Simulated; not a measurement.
# Ta: the γ surface of a lattice plane, part 3 of 4

A grid of calculations on Ta (Fm-3m, No. 225; 6 atoms in the cell), to see where the energy is lowest and how it rises around there.

DFT LDA, scalar-relativistic, plane waves, PAW. Earlier steps stand in the parts before.

### Step 8. The run at (1/6, 2/6) of the map's two axes

input.yaml reads:

```yaml
crystal:
  lattice:
    - [-2.0699878313, -2.0699878313, 0.0]
    - [2.0699878313, -2.0699878313, 0.0]
    - [0.3449979719, -1.0349939157, 12.4199269876]
  atoms:
    - { symbol: Ta, position: [-0.152775, -0.30555, 0.91665] }
    - { symbol: Ta, position: [0.4861138889, 0.4722277778, 0.0833166667] }
    - { symbol: Ta, position: [-0.0416638889, -0.0833277778, 0.2499833333] }
    - { symbol: Ta, position: [0.4305583333, 0.3611166667, 0.41665] }
    - { symbol: Ta, position: [-0.0972194444, -0.1944388889, 0.5833166667] }
    - { symbol: Ta, position: [0.3750027778, 0.2500055556, 0.7499833333] }
basis:
  ecutwfc: 420
kpoints:
  mp_grid: { grid: [15, 15, 4] }
hamiltonian:
  xc: lda
  pseudopotentials: { kind: paw, paw: { folder: soft_1 } }
scf:
  occupations: { method: gaussian, width: 0.15 }
output:
  forces: true
  stress: true
  eigenvalues: true
  write_density: true
  write_potential: true
  elf: true
  volumetric_format: npy
```

Run with:

```
$ dft run input.yaml --threads 2 --pin off --max-ram 4096MiB --backend cpu --events-out ev --progress --plain --runs-dir out
```

What it wrote:

```text
Warning: <dir> the record states the generating functional pbe (its physics header spells it `PBE`), which answers neither for hamiltonian.xc's functional nor for the lda family's — results may be inconsistent (PPs are generated against a specific XC)
Warning: RAYON_NUM_THREADS=2 ignored (pool sized by the plan → 2); use --threads N
Engine: dft, aarch64-unknown-linux-gnu
Pseudopotentials: kind: paw
Pseudopotential: Ta, paw, valence charge 13, recommended cutoff 420 eV (normal), <dir>
Functional definition: SPW92
  exchange = slater_x
  correlation = pw_c
Crystal: 6 atoms, lattice volume = 106.435 Å³
Basis set: ecut = 420 eV, 2045 PW (Γ)
Bands: 47, of which v1, the nominal top of the filled ones, is band 39 counted from 1 (38 counted from 0)
Symmetry: 2 space group operations
Space group: P-1 (ITA 2), of the structure as read, at distance tolerance 4.7e-5 Å
k-points: 451 of 900
Non-local potential: Ta, projectors of the file, l = 0: 3, l = 1: 2, l = 2: 2, l = 3: 1
PAW form: soft (Blöchl's): semilocal exchange-correlation on the pseudo side does not see the compensation charge
PAW frozen core: Ta, regenerated for the run's functional, and the local potential with it (the file was generated under x = pbe(κ = 0.804, μ = 0.2195149727645171), c = pbe(β = 0.06672455060314922))
PAW one-centre angular grid: Ta, 590 points (default); XC on 64 Gauss nodes
Initial density: superposition of atomic densities (chi_scale 0.1, normalization cell)
Initial wavefunctions: pseudopotential atomic-orbital guess
Functional: x = slater, c = lda
SCF iter   1: F=—  HF=-58098.375717 eV  |F-HF|=—  |Δ(HF+E_count)|=         —  Δρ=4.60e-2  dr2=3.42e0  ethr=3.10e-3  ⟨swp⟩=4.9  Hψ=80428  notcnv=0
preconditioner: auto → Kerker (q_TF=auto, 2.591 Å⁻¹)  [metal: Δε(μ)=0.000 eV  Ē_g=4.056 eV  σ=0.150 eV  W_gap=0.00  n_scr=34 (ndim 8)  ℏωp=19.7 eV  f_vac=0.000  D(μ)=6.55/eV (n_scr^D=74)]
SCF iter   2: F=—  HF=-58097.788424 eV  |F-HF|=—  |Δ(HF+E_count)|=   5.87e-1  Δρ=2.57e-2  dr2=6.47e-1  ethr=3.10e-3  ⟨swp⟩=2.0  Hψ=27316  notcnv=0  defer=532
SCF iter   3: F=—  HF=-58097.566575 eV  |F-HF|=—  |Δ(HF+E_count)|=   2.22e-1  Δρ=9.43e-3  dr2=1.06e-1  ethr=8.30e-4  ⟨swp⟩=3.0  Hψ=38667  notcnv=0  defer=532
SCF iter   4: F=—  HF=-58097.537467 eV  |F-HF|=—  |Δ(HF+E_count)|=   2.91e-2  Δρ=7.61e-4  dr2=8.65e-4  ethr=1.36e-4  ⟨swp⟩=2.5  Hψ=32577  notcnv=0  defer=532
SCF iter   5: F=—  HF=-58097.537339 eV  |F-HF|=—  |Δ(HF+E_count)|=   1.29e-4  Δρ=1.47e-4  dr2=4.26e-5  ethr=1.11e-6  ⟨swp⟩=2.6  Hψ=33821  notcnv=0  defer=532
SCF iter   6: F=—  HF=-58097.537328 eV  |F-HF|=—  |Δ(HF+E_count)|=   1.01e-5  Δρ=3.68e-5  dr2=2.58e-6  ethr=5.47e-8  ⟨swp⟩=2.0  Hψ=27046  notcnv=0  defer=532
SCF iter   7: F=-58097.537328 eV  HF=-58097.537328 eV  |F-HF|=3.11e-8  |Δ(HF+E_count)|=   6.36e-7  Δρ=7.52e-6  dr2=6.84e-8  ethr=1.28e-10  ⟨swp⟩=12.0  Hψ=150012  notcnv=0
SCF 1 converged in 7 iterations: F = -58097.537328 eV  dr2 = 6.84e-8
SCF converged after 7 iterations
Free energy (F): -58097.537328 eV
Harris-Foulkes:  -58097.537328 eV  (|F-HF|=3.11e-8)
Internal energy: -58097.461684 eV  (E = F + TS)
E sigma→0 (E₀):  -58097.499506 eV
Entropy (-TS):   -0.075644 eV (-12.607 meV/atom)
Fermi energy:    18.847637 eV
--- Per-component energies (eV) ---
  E_band       = -630.672617
  E_kinetic    = 2373.789868
  E_local      = -3333.520389  (includes V_loc(G=0)·N_el)
  E_nonlocal   = -34.648078
  E_hartree    = 1208.743452
  E_xc         = -1914.212485
  E_vxc        = -1408.263190  (∫ρ·V_xc dr)
  E_paw        = -48346.510241  (= ΣΔE_a)
  E_vpaw       = -645.512916  (= ΣTr[D̂ρ^β])
  E_aug_tail   = 0.000583  (compensation charges beyond the density's cutoff)
  E_ewald      = -8052.658378
  E_core_change = 1.553983  (= ΣΔE_core)
  E_smearing   = -0.075644  (= −TS)
  E_closure    = -0.000000  (closes the sum)
  Σ components = -58097.537328   (vs F -58097.537328, Δ=0.00e0)
--- Forces (eV/Å), atoms counted from 1 ---
  atom   1  Ta     0.14943712    -1.91023899    -1.78398400
  atom   2  Ta    -0.14943712     1.91023899     1.78398400
  atom   3  Ta    -0.12470324    -0.33142638     0.13417691
  atom   4  Ta     0.00760599     0.01025585     0.02345829
  atom   5  Ta    -0.00760599    -0.01025585    -0.02345829
  atom   6  Ta     0.12470324     0.33142638    -0.13417691
  max |Σ_I F_I| component: 0.00e0 eV/Å
--- Stress (GPa, compression-positive) ---
       -1.303838       1.466620      -1.811719
        1.466620      -0.591311       3.032004
       -1.811718       3.032004       9.543700
  P = ⅓ Tr σ = 2.5495 GPa (25.495 kbar)
--- Band table (eV; the first three rows and the last of 451) ---
  k-point 0: bands = ["-48.6183", "-48.6028", "-48.5318", "-48.4633", "-48.4489", "-48.1791", "-16.1081", "-15.5340", "-15.3890", "-14.9554", "-14.9376", "-14.9149", "-14.9031", "-14.8603", "-14.7279", "-14.7242", "-14.7232", "-14.6329", "-14.5760", "-14.5391", "-14.5286", "-14.4838", "-14.4143", "-13.8476", "10.5709", "12.0141", "12.1091", "14.1637", "14.1672", "14.3742", "15.3225", "15.6812", "16.2878", "17.0772", "17.9098", "18.6478", "18.8075", "19.3864", "19.4643", "19.6452", "19.7187", "20.0011", "20.2073", "20.7121", "21.0124", "21.3449", "21.9142"]
  k-point 1: bands = ["-48.6168", "-48.6051", "-48.5301", "-48.4665", "-48.4467", "-48.1791", "-16.1068", "-15.5658", "-15.3320", "-15.0005", "-14.9430", "-14.9237", "-14.8891", "-14.8613", "-14.7509", "-14.7243", "-14.6819", "-14.6204", "-14.5781", "-14.5542", "-14.5179", "-14.4893", "-14.4123", "-13.8489", "10.6706", "11.4483", "12.7568", "13.9546", "14.1794", "14.3751", "15.3195", "15.6825", "16.2920", "17.0562", "17.9320", "18.5763", "18.7927", "19.2392", "19.4943", "19.5205", "19.9675", "20.2014", "20.3303", "20.5776", "21.0207", "21.5569", "21.7454"]
  k-point 2: bands = ["-48.6142", "-48.6084", "-48.5283", "-48.4693", "-48.4451", "-48.1791", "-16.1054", "-15.5880", "-15.2736", "-15.0558", "-14.9474", "-14.9257", "-14.8768", "-14.8620", "-14.7675", "-14.7226", "-14.6447", "-14.6186", "-14.5793", "-14.5667", "-14.5051", "-14.5007", "-14.4104", "-13.8501", "10.9161", "11.0273", "13.4237", "13.4442", "14.1935", "14.3653", "15.3142", "15.6889", "16.2903", "17.0424", "17.9462", "18.5178", "18.7705", "19.1868", "19.4567", "19.6554", "19.8086", "20.1782", "20.6675", "20.8023", "21.1344", "21.3532", "21.5778"]
  k-point 450: bands = ["-48.5485", "-48.5485", "-48.4766", "-48.4687", "-48.3959", "-48.1658", "-16.1417", "-15.7016", "-15.6580", "-15.5738", "-15.4454", "-15.4253", "-15.1162", "-14.9278", "-14.8310", "-14.7755", "-14.7585", "-14.7510", "-14.6907", "-14.6692", "-14.6466", "-14.6247", "-14.4435", "-13.9437", "14.1752", "14.3176", "14.4535", "14.7668", "15.1032", "15.8085", "16.8920", "17.2840", "17.6729", "17.8456", "18.0858", "18.1269", "18.2051", "18.6417", "18.7215", "18.9111", "19.1221", "19.2239", "19.5268", "19.8921", "20.1369", "20.2263", "20.5821"]
```

It took 2.5 min on 2 threads of Arm Neoverse N1, shared host; peak memory 1.4 GiB.

Density in a lattice plane of the grid's cell (edges 2.93 and 12.47 Å, at 0.250 of the third edge), which holds Ta.

Values in e/Å³, 12 rows by 6 columns:
```
0.25 0.18 0.17 0.19 0.26 0.32
0.29 0.37 0.54 0.43 0.30 0.28
0.44 3.26 3.80 4.56 1.18 0.31
0.29 0.33 0.46 0.42 0.30 0.29
0.29 0.22 0.19 0.19 0.23 0.30
0.29 0.32 0.45 0.45 0.31 0.29
0.29 1.36 4.54 4.55 1.79 0.34
0.29 0.30 0.36 0.39 0.31 0.29
0.73 0.36 0.21 0.20 0.25 0.55
0.29 0.29 0.35 0.38 0.30 0.28
0.21 0.35 1.65 2.92 1.27 0.30
0.19 0.17 0.20 0.28 0.30 0.25
```
Columns run along the first of these edges and rows up along the second, over one cell in 6 and 12 even steps from the bottom left corner. Atoms in the plane (fractional): Ta at (0.38, 0.75).

ELF in the same plane.

Values, 12 rows by 6 columns:
```
0.26 0.35 0.47 0.41 0.32 0.29
0.49 0.23 0.23 0.23 0.40 0.62
0.21 0.73 0.11 0.55 0.51 0.28
0.57 0.24 0.18 0.18 0.32 0.62
0.26 0.36 0.51 0.49 0.33 0.26
0.56 0.29 0.20 0.20 0.28 0.55
0.25 0.49 0.65 0.58 0.61 0.22
0.51 0.33 0.18 0.18 0.25 0.47
0.32 0.18 0.30 0.40 0.20 0.24
0.34 0.33 0.29 0.24 0.24 0.33
0.32 0.16 0.58 0.73 0.47 0.16
0.40 0.29 0.17 0.21 0.34 0.42
```
Columns run along the first of these edges and rows up along the second, over one cell in 6 and 12 even steps from the bottom left corner. Atoms in the plane (fractional): Ta at (0.38, 0.75).

Both are smooth fields of the valence electrons: close to the nuclei they are not physical.

Maxima of ELF outside the ion cores: 0.67 between the atoms, 1.8 Å from Ta.

Energy on the map's scale: 1.75 J/m².

### Step 9. Changing settings: xc pbesol, dr2_threshold 1.0e-06, eigensolver.kind davidson, ecutwfc left out

input.yaml, as its differences from that of step 8:

```diff
@@ -12,4 +12,2 @@
     - { symbol: Ta, position: [0.3750027778, 0.2500055556, 0.7499833333] }
-basis:
-  ecutwfc: 420
 kpoints:
@@ -17,3 +15,3 @@
 hamiltonian:
-  xc: lda
+  xc: pbesol
   pseudopotentials: { kind: paw, paw: { folder: soft_1 } }
@@ -21,9 +19,7 @@
   occupations: { method: gaussian, width: 0.15 }
+  convergence: { dr2_threshold: 1.0e-06 }
+  eigensolver: { kind: davidson }
 output:
   forces: true
+  eigenvalues: true
   stress: true
-  eigenvalues: true
-  write_density: true
-  write_potential: true
-  elf: true
-  volumetric_format: npy
```

Run with:

```
$ dft run input.yaml --threads 2 --pin off --max-ram 4096MiB --backend cpu --events-out ev --progress --plain --runs-dir out
```

What it wrote (excerpt; [...] marks lines left out):

```text
Warning: <dir> the record states the generating functional pbe (its physics header spells it `PBE`), which answers neither for hamiltonian.xc's functional nor for the pbesol family's — results may be inconsistent (PPs are generated against a specific XC)
Warning: scf.convergence.dr2_threshold = 1e-6 eV is looser than this run's default, which is 1e-7 eV or tighter. The error in the forces grows as the threshold's square root, so leave the key out unless less accurate forces are enough
Warning: output.stress: scf.convergence.dr2_threshold = 1e-6 eV is looser than the 6e-10 eV advised for a printed stress (1e-10 eV for each atom of the cell: 6). What an SCF threshold leaves in a stress goes as its square root, and in the free energy as the threshold itself, and one [...]
Warning: RAYON_NUM_THREADS=2 ignored (pool sized by the plan → 2); use --threads N
[...]
SCF converged after 8 iterations
Free energy (F): -58841.799186 eV
[...]
E sigma→0 (E₀):  -58841.761748 eV
Entropy (-TS):   -0.074875 eV (-12.479 meV/atom)
Fermi energy:    19.030750 eV
[...]
--- Forces (eV/Å), atoms counted from 1 ---
  atom   1  Ta     0.14726341    -2.03196807    -1.91307959
  atom   2  Ta    -0.14726341     2.03196807     1.91307959
  atom   3  Ta    -0.12294639    -0.33945859     0.13470289
  atom   4  Ta     0.00672091     0.00947096     0.03529896
  atom   5  Ta    -0.00672091    -0.00947096    -0.03529896
  atom   6  Ta     0.12294639     0.33945859    -0.13470289
[...]
--- Stress (GPa, compression-positive) ---
        3.881379       1.575981      -1.781281
        1.575981       4.604971       3.362540
       -1.781281       3.362540      15.152836
  P = ⅓ Tr σ = 7.8797 GPa (78.797 kbar)
--- Band table (eV; the first three rows and the last of 451) ---
[...]
```

Run time: 2.5 min. Hardware: 2 threads of Arm Neoverse N1, shared host; peak memory 1.2 GiB.

| run | ending | energy change | pressure (GPa) | gap (eV) | force (eV/Å) | cycles | time |
| --- | --- | --- | --- | --- | --- | --- | --- |
| step 8 | converged | - | 2.5 | 0.00 | 2.62 | 7 | 2.5 min |
| variant | converged | not comparable | 7.9 | 0.00 | 2.79 | 8 | 2.5 min |

A change of functional puts the total energy on another scale; the pressure goes from 2.5 to 7.9 GPa and the largest force goes from 2.62 to 2.79 eV/Å. At this fixed cell a higher pressure means that this functional prefers a larger volume than the reference.

### Step 10. Point (2/6, 3/6) of the map's two axes

input.yaml reads:

```yaml
crystal:
  lattice:
    - [-2.0699878313, -2.0699878313, 0.0]
    - [2.0699878313, -2.0699878313, 0.0]
    - [0.3449979719, -1.7249898594, 12.4199269876]
  atoms:
    - { symbol: Ta, position: [-0.30555, -0.458325, 0.91665] }
    - { symbol: Ta, position: [0.4722277778, 0.4583416667, 0.0833166667] }
    - { symbol: Ta, position: [-0.0833277778, -0.1249916667, 0.2499833333] }
    - { symbol: Ta, position: [0.3611166667, 0.291675, 0.41665] }
    - { symbol: Ta, position: [-0.1944388889, -0.2916583333, 0.5833166667] }
    - { symbol: Ta, position: [0.2500055556, 0.1250083333, 0.7499833333] }
basis:
  ecutwfc: 420
kpoints:
  mp_grid: { grid: [15, 15, 4] }
hamiltonian:
  xc: lda
  pseudopotentials: { kind: paw, paw: { folder: soft_1 } }
scf:
  occupations: { method: gaussian, width: 0.15 }
output:
  forces: true
  stress: true
  eigenvalues: true
```

Run with:

```
$ dft run input.yaml --threads 2 --pin off --max-ram 4096MiB --backend cpu --events-out ev --progress --plain --runs-dir out
```

What it wrote (excerpt; [...] marks lines left out):

```text
Warning: <dir> the record states the generating functional pbe (its physics header spells it `PBE`), which answers neither for hamiltonian.xc's functional nor for the lda family's — results may be inconsistent (PPs are generated against a specific XC)
Warning: crystal.symmetry: narrowed to the stabiliser of the k-point mesh — unitary ops 4 → 2; excluded 2 operations that carry a point of the 15×15×4 mesh (shift [0, 0, 0]) off the mesh (the run samples exactly the mesh kpoints.mp_grid names, as under crystal.symmetry.detect: false, and [...]
Warning: RAYON_NUM_THREADS=2 ignored (pool sized by the plan → 2); use --threads N
[...]
[... 1 set-up line as earlier in the session ...]
[...]
Free energy (F): -58096.206801 eV
[...]
E sigma→0 (E₀):  -58096.171856 eV
Entropy (-TS):   -0.069890 eV (-11.648 meV/atom)
Fermi energy:    18.793607 eV
[...]
--- Forces (eV/Å), atoms counted from 1 ---
  atom   1  Ta    -1.77417629    -1.77162498    -6.12292437
  atom   2  Ta     1.77417629     1.77162498     6.12292437
  atom   3  Ta    -0.16824119    -0.16828702    -0.07082328
  atom   4  Ta     0.01435993     0.01401525     0.09866585
  atom   5  Ta    -0.01435993    -0.01401525    -0.09866585
  atom   6  Ta     0.16824119     0.16828702     0.07082328
[...]
--- Stress (GPa, compression-positive) ---
       -1.393900      -1.002736       4.076134
       -1.002736      -1.388775       4.091290
        4.076134       4.091290      22.189230
  P = ⅓ Tr σ = 6.4689 GPa (64.689 kbar)
--- Band table (eV; the first three rows and the last of 451) ---
[...]
```

Run time: 1.9 min. Hardware: 2 threads of Arm Neoverse N1, shared host; peak memory 1.4 GiB.

That is 4.24 J/m² from the zero.

### Step 11. Variant: ecutrho_ratio 9, ecutwfc left out

input.yaml, as its differences from that of step 10:

```diff
@@ -13,3 +13,3 @@
 basis:
-  ecutwfc: 420
+  ecutrho_ratio: 9
 kpoints:
@@ -23,3 +23,3 @@
   forces: true
+  eigenvalues: true
   stress: true
-  eigenvalues: true
```

Run with:

```
$ dft run input.yaml --threads 2 --pin off --max-ram 4096MiB --backend cpu --events-out ev --progress --plain --runs-dir out
```

What it wrote (excerpt; [...] marks lines left out):

```text
Warning: <dir> the record states the generating functional pbe (its physics header spells it `PBE`), which answers neither for hamiltonian.xc's functional nor for the lda family's — results may be inconsistent (PPs are generated against a specific XC)
Warning: crystal.symmetry: narrowed to the stabiliser of the k-point mesh — unitary ops 4 → 2; excluded 2 operations that carry a point of the 15×15×4 mesh (shift [0, 0, 0]) off the mesh (the run samples exactly the mesh kpoints.mp_grid names, as under crystal.symmetry.detect: false, and [...]
Warning: RAYON_NUM_THREADS=2 ignored (pool sized by the plan → 2); use --threads N
[...]
[... 1 set-up line as earlier in the session ...]
[...]
Free energy (F): -58096.206791 eV
[...]
E sigma→0 (E₀):  -58096.171846 eV
Entropy (-TS):   -0.069890 eV (-11.648 meV/atom)
Fermi energy:    18.793607 eV
[...]
--- Forces (eV/Å), atoms counted from 1 ---
  atom   1  Ta    -1.77417668    -1.77162320    -6.12292465
  atom   2  Ta     1.77417668     1.77162320     6.12292465
  atom   3  Ta    -0.16824188    -0.16828763    -0.07082340
  atom   4  Ta     0.01435853     0.01401610     0.09866602
  atom   5  Ta    -0.01435853    -0.01401610    -0.09866602
  atom   6  Ta     0.16824188     0.16828763     0.07082340
[...]
--- Stress (GPa, compression-positive) ---
       -1.393897      -1.002737       4.076134
       -1.002737      -1.388772       4.091290
        4.076134       4.091290      22.189233
  P = ⅓ Tr σ = 6.4689 GPa (64.689 kbar)
--- Band table (eV; the first three rows and the last of 451) ---
[...]
```

It took 1.9 min on 2 threads of Arm Neoverse N1, shared host; peak memory 1.5 GiB.

| run | ending | energy change | pressure (GPa) | gap (eV) | force (eV/Å) | cycles | time |
| --- | --- | --- | --- | --- | --- | --- | --- |
| step 10 | converged | 0 | 6.5 | 0.00 | 6.62 | 8 | 1.9 min |
| variant | converged | 0.0 meV/atom | 6.5 | 0.00 | 6.62 | 8 | 1.9 min |

The changed keys (ecutrho_ratio and ecutwfc) make no visible difference here (energy 0.0 meV/atom).

### Step 12. Point (0/6, 3/6) of the map's two axes

input.yaml reads:

```yaml
crystal:
  lattice:
    - [-2.0699878313, -2.0699878313, 0.0]
    - [2.0699878313, -2.0699878313, 0.0]
    - [1.0349939157, -1.0349939157, 12.4199269876]
  atoms:
    - { symbol: Ta, position: [0.0, -0.458325, 0.91665] }
    - { symbol: Ta, position: [0.5, 0.4583416667, 0.0833166667] }
    - { symbol: Ta, position: [0.0, -0.1249916667, 0.2499833333] }
    - { symbol: Ta, position: [0.5, 0.291675, 0.41665] }
    - { symbol: Ta, position: [0.0, -0.2916583333, 0.5833166667] }
    - { symbol: Ta, position: [0.5, 0.1250083333, 0.7499833333] }
basis:
  ecutwfc: 420
kpoints:
  mp_grid: { grid: [15, 15, 4] }
hamiltonian:
  xc: lda
  pseudopotentials: { kind: paw, paw: { folder: soft_1 } }
scf:
  occupations: { method: gaussian, width: 0.15 }
output:
  forces: true
  stress: true
  eigenvalues: true
```

Run with:

```
$ dft run input.yaml --threads 2 --pin off --max-ram 4096MiB --backend cpu --events-out ev --progress --plain --runs-dir out
```

What it wrote (excerpt; [...] marks lines left out):

```text
Warning: <dir> the record states the generating functional pbe (its physics header spells it `PBE`), which answers neither for hamiltonian.xc's functional nor for the lda family's — results may be inconsistent (PPs are generated against a specific XC)
Warning: crystal.symmetry: narrowed to the stabiliser of the k-point mesh — unitary ops 8 → 4; excluded 4 operations that carry a point of the 15×15×4 mesh (shift [0, 0, 0]) off the mesh (the run samples exactly the mesh kpoints.mp_grid names, as under crystal.symmetry.detect: false, and [...]
Warning: RAYON_NUM_THREADS=2 ignored (pool sized by the plan → 2); use --threads N
[...]
[... 1 set-up line as earlier in the session ...]
[...]
Free energy (F): -58097.382335 eV
[...]
E sigma→0 (E₀):  -58097.342352 eV
Entropy (-TS):   -0.079966 eV (-13.328 meV/atom)
Fermi energy:    18.893999 eV
[...]
--- Forces (eV/Å), atoms counted from 1 ---
  atom   1  Ta     0.00030777    -0.00030777    -2.41028964
  atom   2  Ta    -0.00030777     0.00030777     2.41028964
  atom   3  Ta     0.00022291    -0.00022291     0.13063906
  atom   4  Ta     0.00004838    -0.00004838    -0.15287339
  atom   5  Ta    -0.00004838     0.00004838     0.15287339
  atom   6  Ta    -0.00022291     0.00022291    -0.13063906
[...]
--- Stress (GPa, compression-positive) ---
        0.480353       4.768914      -0.005620
        4.768914       0.480353       0.005620
       -0.005620       0.005620       9.012889
  P = ⅓ Tr σ = 3.3245 GPa (33.245 kbar)
--- Band table (eV; the first three rows and the last of 248) ---
[...]
```

It took 77 s on 2 threads of Arm Neoverse N1, shared host; peak memory 0.95 GiB.

That is 2.04 J/m² from the zero.

### Step 13. Grid point (0/6, 1/6) of the map's two axes

input.yaml reads:

```yaml
crystal:
  lattice:
    - [-2.0699878313, -2.0699878313, 0.0]
    - [2.0699878313, -2.0699878313, 0.0]
    - [0.3449979719, -0.3449979719, 12.4199269876]
  atoms:
    - { symbol: Ta, position: [0.0, -0.152775, 0.91665] }
    - { symbol: Ta, position: [0.5, 0.4861138889, 0.0833166667] }
    - { symbol: Ta, position: [0.0, -0.0416638889, 0.2499833333] }
    - { symbol: Ta, position: [0.5, 0.4305583333, 0.41665] }
    - { symbol: Ta, position: [0.0, -0.0972194444, 0.5833166667] }
    - { symbol: Ta, position: [0.5, 0.3750027778, 0.7499833333] }
basis:
  ecutwfc: 420
kpoints:
  mp_grid: { grid: [15, 15, 4] }
hamiltonian:
  xc: lda
  pseudopotentials: { kind: paw, paw: { folder: soft_1 } }
scf:
  occupations: { method: gaussian, width: 0.15 }
output:
  forces: true
  stress: true
  eigenvalues: true
```

Run with:

```
$ dft run input.yaml --threads 2 --pin off --max-ram 4096MiB --backend cpu --events-out ev --progress --plain --runs-dir out
```

What it wrote (excerpt; [...] marks lines left out):

```text
[...]
SCF converged after 7 iterations
Free energy (F): -58098.299646 eV
[...]
E sigma→0 (E₀):  -58098.256994 eV
Entropy (-TS):   -0.085305 eV (-14.218 meV/atom)
Fermi energy:    18.859681 eV
[...]
--- Forces (eV/Å), atoms counted from 1 ---
  atom   1  Ta     0.64769741    -0.64769741    -0.20587420
  atom   2  Ta    -0.64769741     0.64769741     0.20587420
  atom   3  Ta     0.10872830    -0.10872830     0.09226782
  atom   4  Ta     0.00545862    -0.00545862    -0.00519300
  atom   5  Ta    -0.00545862     0.00545862     0.00519300
  atom   6  Ta    -0.10872830     0.10872830    -0.09226782
[...]
--- Stress (GPa, compression-positive) ---
       -0.251088       0.362929      -1.231359
        0.362929      -0.251088       1.231359
       -1.231359       1.231359       2.522267
  P = ⅓ Tr σ = 0.6734 GPa (6.734 kbar)
--- Band table (eV; the first three rows and the last of 248) ---
[...]
```

Run time: 57 s. Hardware: 2 threads of Arm Neoverse N1, shared host; peak memory 0.95 GiB.

Energy on the map's scale: 0.32 J/m².

(Part 3 of 4 ends here.)
